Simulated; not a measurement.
# La2TiZnO6 (R-3): single point from an input typed as a dict

Aim: a single point from an input typed as a dict, for La2TiZnO6 (R-3), run from a script.

Program: an electronic-structure code, driven from Python. Level of theory: DFT PBEsol, plane waves, PAW. These are calculated values, not measurements.

## Step 1: Starting point

The structure is trigonal, space group R-3 (No. 148). The conventional cell has a = 5.671 Å, b = 5.671 Å, c = 13.597 Å, α = 90.00°, β = 90.00°, γ = 120.00°. La (site symmetry 3) has 3 O at 2.38 Å as nearest neighbours. Ti (site symmetry -3) is surrounded by 6 O at 1.97 Å. Zn (site symmetry -3) is surrounded by 6 O at 2.11 Å. O (site symmetry 1) has 1 Ti at 1.97 Å and 1 Zn at 2.11 Å and 1 La at 2.38 Å as nearest neighbours.

No structure file is read: the coordinates are typed or built in the script.

## Step 2: The script

Contents of deck_la2tizno6.py:

```python
'''La2TiZnO6 from an input typed as a mapping.'''

import dft as az
import numpy as np


def main() -> None:
    inputs = {
        'crystal': {
            'lattice': [
                [2.835664, 1.637171, 4.532221],
                [-2.835664, 1.637171, 4.532221],
                [0.0, -3.274343, 4.532221],
            ],
            'atoms': [
                {'symbol': 'La', 'position': [0.75014, 0.75014, 0.75014]},
                {'symbol': 'La', 'position': [0.24986, 0.24986, 0.24986]},
                {'symbol': 'Ti', 'position': [0.0, 0.0, 0.0]},
                {'symbol': 'Zn', 'position': [0.5, 0.5, 0.5]},
                {'symbol': 'O', 'position': [0.763073, 0.321149, 0.160698]},
                {'symbol': 'O', 'position': [0.160698, 0.763073, 0.321149]},
                {'symbol': 'O', 'position': [0.321149, 0.160698, 0.763073]},
                {'symbol': 'O', 'position': [0.236927, 0.678851, 0.839302]},
                {'symbol': 'O', 'position': [0.678851, 0.839302, 0.236927]},
                {'symbol': 'O', 'position': [0.839302, 0.236927, 0.678851]},
            ],
        },
        'kpoints': {'mp_grid': {'kspacing': 0.4}},
        'hamiltonian': {'xc': 'pbesol'},
        'scf': {'occupations': {'method': 'fixed'}},
        'output': {'forces': True},
    }

    planned = az.Session.from_dict(inputs).plan(threads=1, pin='off')
    out = planned.execute()
    data = out.report

    print('%-22s %14.5f eV' % ('F = E - TS', data['free_energy_ev']))
    print('%-22s %14.5f eV' % ('E', data['internal_energy_ev']))
    print('%-22s %14.5f eV' % ('Harris-Foulkes', data['harris_foulkes_ev']))
    print('%-22s %14.5f eV' % ('Fermi level', data['fermi_energy_ev']))

    # forces, one row an atom
    forces = np.array(data['forces_ev_ang'])
    norms = np.linalg.norm(forces, axis=1)
    print('largest force {:.4f} eV/A on atom {}'.format(norms.max(), norms.argmax()))
    print(np.array2string(forces, precision=4, suppress_small=True))


if __name__ == '__main__':
    main()
```

## Step 3: The run

Run with:

```sh
python deck_la2tizno6.py
```

The log of the run:

```text
DeckWarning: basis.ecutwfc = 420 eV, auto-derived from the records' recommended cutoffs: set by La (normal level)
F = E - TS               -21457.41069 eV
E                        -21457.41069 eV
Harris-Foulkes           -21457.41069 eV
Fermi level                  10.43388 eV
largest force 0.0745 eV/A on atom 5
[[-0.     -0.      0.0078]
 [ 0.      0.     -0.0078]
 [ 0.      0.     -0.    ]
 [ 0.      0.     -0.    ]
 [ 0.0675  0.0206 -0.024 ]
 [-0.0516  0.0481 -0.024 ]
 [-0.0159 -0.0688 -0.024 ]
 [-0.0675 -0.0206  0.024 ]
 [ 0.0159  0.0688  0.024 ]
 [ 0.0516 -0.0481  0.024 ]]
```

(Warnings from the package without file and line, repeats left out.)

Run time: 4.2 s. Hardware: 1 thread of Intel Xeon 6975P-C (Granite Rapids), shared host; peak memory 0.55 GiB.

Lines on the test bed's own set-up are left out of the output.

## Step 4: What the engine kept of the run

The report of the run holds:

| item | value |
| --- | --- |
| SCF cycles in all | 8 |
| k-points solved | 14 |
| plane waves | 2457 |
| bands | 51 |
| valence electrons | 82 |
| free energy (eV) | -21457.41069 |
| Fermi level (eV) | 10.434 |
| lowest empty less highest filled level on the mesh, by band count (eV) | 3.063 |

## Step 5: Again, from the shell

The engine's input of that run, saved to a file, gives the whole log.

Contents of input.yaml:

```yaml
crystal:
  lattice:
    - [2.835664, 1.637171, 4.532221]
    - [-2.835664, 1.637171, 4.532221]
    - [0.0, -3.274343, 4.532221]
  atoms:
    - { symbol: La, position: [0.75014, 0.75014, 0.75014] }
    - { symbol: La, position: [0.24986, 0.24986, 0.24986] }
    - { symbol: Ti, position: [0.0, 0.0, 0.0] }
    - { symbol: Zn, position: [0.5, 0.5, 0.5] }
    - { symbol: O, position: [0.763073, 0.321149, 0.160698] }
    - { symbol: O, position: [0.160698, 0.763073, 0.321149] }
    - { symbol: O, position: [0.321149, 0.160698, 0.763073] }
    - { symbol: O, position: [0.236927, 0.678851, 0.839302] }
    - { symbol: O, position: [0.678851, 0.839302, 0.236927] }
    - { symbol: O, position: [0.839302, 0.236927, 0.678851] }
kpoints:
  mp_grid: { kspacing: 0.4 }
hamiltonian:
  xc: pbesol
scf:
  occupations: { method: fixed }
output:
  forces: true
```

Run with:

```sh
dft run input.yaml --threads 1 --pin off --max-ram 3072MiB --backend cpu --events-out ev --progress --plain --runs-dir out
```

The log of the run (excerpt; [...] marks lines left out):

```text
Warning: RAYON_NUM_THREADS=1 ignored (pool sized by the plan → 1); use --threads N
[...]
Pseudopotentials: kind: paw
Pseudopotential: La, paw, valence charge 11, recommended cutoff 420 eV (normal), La.paw
Pseudopotential: Ti, paw, valence charge 12, recommended cutoff 420 eV (normal), Ti.paw
Pseudopotential: Zn, paw, valence charge 12, recommended cutoff 420 eV (normal), Zn.paw
Pseudopotential: O, paw, valence charge 6, recommended cutoff 420 eV (normal), O.paw
Functional definition: PBEsol
[...]
Crystal: 10 atoms, lattice volume = 126.244 Å³
Basis set: ecut = 420 eV, 2457 PW (Γ), exchange–correlation on 80×80×80 points (8 copies of the dense FFT grid, shifted against one another)
Bands: 51, of which v1, the nominal top of the filled ones, is band 41 counted from 1 (40 counted from 0)
Symmetry: 6 space group operations
Space group: R-3 (ITA 148), of the structure as read, at distance tolerance 5.0e-5 Å
k-points: 14 of 64
[...]
SCF iter   1: F=—  HF=-21457.479368 eV  |F-HF|=—  |Δ(HF+E_count)|=         —  Δρ=1.66e-2  dr2=2.95e-1  ethr=1.77e-3  ⟨swp⟩=3.9  Hψ=2442  notcnv=0  defer=103
[...]
SCF iter   8: F=-21457.410690 eV  HF=-21457.410690 eV  |F-HF|=3.45e-8  |Δ(HF+E_count)|=   6.44e-8  Δρ=6.76e-6  dr2=5.93e-8  ethr=1.54e-10  ⟨swp⟩=4.8  Hψ=2678  notcnv=0
[...]
SCF converged after 8 iterations
Free energy (F): -21457.410690 eV
[...]
E sigma→0 (E₀):  -21457.410690 eV
Fermi energy:    10.433882 eV
[...]
--- Forces (eV/Å), atoms counted from 1 ---
  atom   1  La    -0.00000000    -0.00000000     0.00776788
  atom   2  La     0.00000000     0.00000000    -0.00776788
  atom   3  Ti     0.00000000     0.00000000     0.00000000
  atom   4  Zn     0.00000000    -0.00000000    -0.00000000
  atom   5  O      0.06748590     0.02064045    -0.02395418
  atom   6  O     -0.05161811     0.04812428    -0.02395418
  atom   7  O     -0.01586779    -0.06876473    -0.02395419
  atom   8  O     -0.06748590    -0.02064045     0.02395418
[...]
```

It took 3.7 s on 1 thread of Intel Xeon 6975P-C (Granite Rapids), shared host; peak memory 0.48 GiB.

Script and command line differ by 0.000 meV in the energy.

## Step 6: What came out

| quantity | value |
| --- | --- |
| free energy | -21457.4107 eV (-2145.7411 eV/atom) |
| gap on the mesh | 3.06 eV |
| largest force | 0.075 eV/Å |

In words: On the mesh the gap is 3.06 eV; the true edges may lie between its points. Spin-orbit coupling is missing; it shifts edges that sit on the heavy atoms' p or d states. Forces reach 0.07 eV/Å, so the atoms aren't at rest. Reading the output:
- The run is spin-unpolarised.
- Under fixed occupations the level called the Fermi level is the highest filled one on the SCF mesh; off the mesh a filled band can lie a little above it.
- An absolute Fermi energy rests on an arbitrary zero of the periodic potential and has no direct meaning.
- This cell is a computed structure, which may not be the phase found in nature.
